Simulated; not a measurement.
**MnRu under changes of volume**

One of the cells (12.375 Å³/atom); the others are scaled copies at fixed shape and fractional positions:

```
Ru Mn
1.0
     2.64261    0.00000    0.00000
    -1.32130    2.28856    0.00000
     0.00000    0.00000    4.09243
Ru Mn
1 1
Direct
  0.33333 0.66667 0.00000
  0.66667 0.33333 0.50000
```

The cell comes from a database or a generator and needn't be the stable form of this composition.

```yaml
Program: an electronic-structure code
Functional: r2SCAN
Potentials_or_basis: all-electron LAPW, scalar-relativistic
Cutoff: 295 eV (chosen from the basis error)
Basis_error_allowed: 0.001 eV/atom
k_mesh: 12 × 12 × 7
Occupations: fermi-dirac, width 0.05 eV
Spin: collinear spin, ferromagnetic start
Starting_moments: "[1.0, 4.0] μB"
```

| volume (Å³/atom) | energy over the lowest point (meV/atom) | pressure (GPa) | moment (μB per cell) |
| --- | --- | --- | --- |
| 11.647 | ? | ? | ? |
| 11.890 | 149.46 | 34.5 | 2.68 |
| 12.132 | 101.04 | 29.1 | 2.82 |
| 12.375 | 60.74 | 24.2 | 2.95 |
| 12.618 | 27.07 | 19.8 | 3.07 |
| 12.860 | 0.00 | 15.4 | 3.15 |

Q: What does the run at 11.647 Å³/atom give?

A: Energy over the lowest point 169.06 meV/atom; pressure 14.7 GPa; moment 0.46 μB per cell.

The energies don't lie on one smooth curve, so no fit is given. The run at 11.647 Å³/atom lies farthest off; its moment of 0.46 μB against 2.68 to 3.15 μB shows that it ended in another magnetic state.

Energies are extrapolated to zero smearing.

Time and hardware: 6 timed runs behind this (r2SCAN single point; inputs of 2 atoms) took 44 s to 2.4 min of wall time each (median 85 s), on 2 threads of Intel Xeon 6975P-C (Granite Rapids). Launch command: `dft run input.yaml --threads 2 --pin off --max-ram 6144MiB --backend cpu --events-out ev --progress --plain --runs-dir out`. The hosts were shared, and the program was a development build.
